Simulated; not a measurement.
The system is TiNbB2.

```
Nb Ti B
1.0
     3.10046    0.00000    0.00000
     0.00000    1.64839    4.33210
     0.00000   -1.64839    4.33210
Nb Ti B
1 1 2
Direct
  0.50000 0.85360 0.85360
  0.00000 0.14451 0.14451
  0.00000 0.44347 0.44347
  0.50000 0.55841 0.55841
```

The cell comes from a database or a generator and needn't be the stable form of this composition.

- Program: an electronic-structure code
- Task: single point
- Functional: PBEsol
- Potentials or basis: built-in PAW
- Cutoff: 420 eV (not typed: the program's choice for these potentials)
- k mesh: 9 × 9 × 9
- Occupations: fermi-dirac, width 0.05 eV
- Spin: no spin polarisation

On this cell: pressure -5.9 GPa; largest force 0.155 eV/Å; band gap on the k mesh none (metal or under the smearing width).

The same run follows on a disturbed copy (atoms moved at random, drawn with an rms of 0.05 Å):

```
Nb Ti B
1.0
     3.10046    0.00000    0.00000
     0.00000    1.64839    4.33210
     0.00000   -1.64839    4.33210
Nb Ti B
1 1 2
Cartesian
  1.5981 -0.0621 7.3689
  -0.0203 0.0055 1.2743
  -0.0145 -0.0081 3.8136
  1.5292 0.0395 4.8069
```

Problem. What changes?

Solution. The energy (extrapolated to zero smearing) moves by +23.7 meV/atom; pressure -5.5 GPa; largest force 1.462 eV/Å; band gap on the k mesh none (metal or under the smearing width).

Forces in eV/Å, atoms in the order of the input:
```
Nb  -0.928  1.076  0.343
Ti   0.338 -0.172 -0.724
B    0.379 -0.285  0.223
B    0.212 -0.620  0.158
```

Stress tensor (GPa, compression positive):
```
-4.76 -0.55  1.00
-0.55 -6.13 -1.90
 1.00 -1.90 -5.52
```

Caveats: the PAW data sets come from PBE, with cores solved anew for the run's functional, which leaves a small shift of forces and pressure.

Of two timed runs behind this (PBEsol single point; inputs of 4 atoms), the shorter needed 5.6 s of wall time and the longer 16 s, on one thread of Intel Xeon at 2.3 GHz. Launch command: `dft run input.yaml --threads 1 --pin off --max-ram 3584MiB --backend cpu --events-out ev --progress --plain --runs-dir out`. The hosts were shared with other jobs. The program was a development build.
